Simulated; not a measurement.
Co2Ge:

```
Ge Co
1.0
     4.00528    0.00000    0.00000
    -2.00264    3.46867    0.00000
     0.00000    0.00000    5.01505
Ge Co
2 4
Cartesian
  2.0026 1.1562 3.7613
  0.0000 2.3124 1.2538
  0.0000 2.3124 3.7613
  0.0000 0.0000 0.0000
  0.0000 0.0000 2.5075
  2.0026 1.1562 1.2538
```

The cell is a database's computed one.

```yaml
Program: an electronic-structure code
Task: relaxation of cell and atoms
Functional: r2SCAN
Potentials_or_basis: built-in PAW
Cutoff: "500 eV (not typed: the program's choice for these potentials)"
k_mesh: 8 × 8 × 6
Occupations: fermi-dirac, width 0.05 eV
Spin: collinear spin, ferromagnetic start
Starting_moments: "[0.0, 0.0, 2.0, 2.0, 2.0, 2.0] μB"
```

At the start: volume 11.61 Å³/atom.

Question: How do energy, volume and symmetry change on relaxing?

Answer: It ends after 7 steps and the volume is 11.44 Å³/atom (-1.4 %); space group P6_3/mmc (No. 194, to 0.05 Å); moment 3.52 μB per cell.

The path:
| step | energy change (eV) | largest force (eV/Å) | volume (Å³) |
| --- | --- | --- | --- |
| 1 | 0.0000 | 0.0000 | 69.67 |
| 2 | -0.0200 | 0.0000 | 69.00 |
| 3 | -0.0270 | 0.0000 | 68.62 |
| 4 | -0.0271 | 0.0000 | 68.67 |
| 5 | -0.0264 | 0.0000 | 68.67 |
| 6 | -0.0264 | 0.0000 | 68.67 |
| 7 | -0.0264 | 0.0000 | 68.67 |

Final structure:
```xyz
6
Lattice="4.0166 0.0000 0.0000 -2.0083 3.4785 0.0000 0.0000 0.0000 4.9146" Properties=species:S:1:pos:R:3 pbc="T T T"
Ge    2.0083    1.1595    3.6859
Ge    0.0000    2.3190    1.2286
Co    0.0000    2.3190    3.6859
Co    0.0000    0.0000    0.0000
Co    0.0000    0.0000    2.4573
Co    2.0083    1.1595    1.2286
```

Caveat: the magnetic or orbital state may not be the lowest; the plane-wave basis is chosen anew once the cell has moved, so the energies of steps on either side of that aren't comparable; the PAW data sets come from PBE, with cores solved anew for the run's functional, which leaves a small shift of forces and pressure.

Time and hardware: the r2SCAN cell relaxation behind this (6 atoms in its input) took 3.5 min on 2 threads of Intel Xeon Platinum 8488C (Sapphire Rapids), with a peak memory of 0.83 GiB. The command was `dft run input.yaml --threads 2 --pin off --max-ram 5632MiB --backend cpu --events-out ev --progress --plain --runs-dir out`. The host was shared, and the program was a development build.
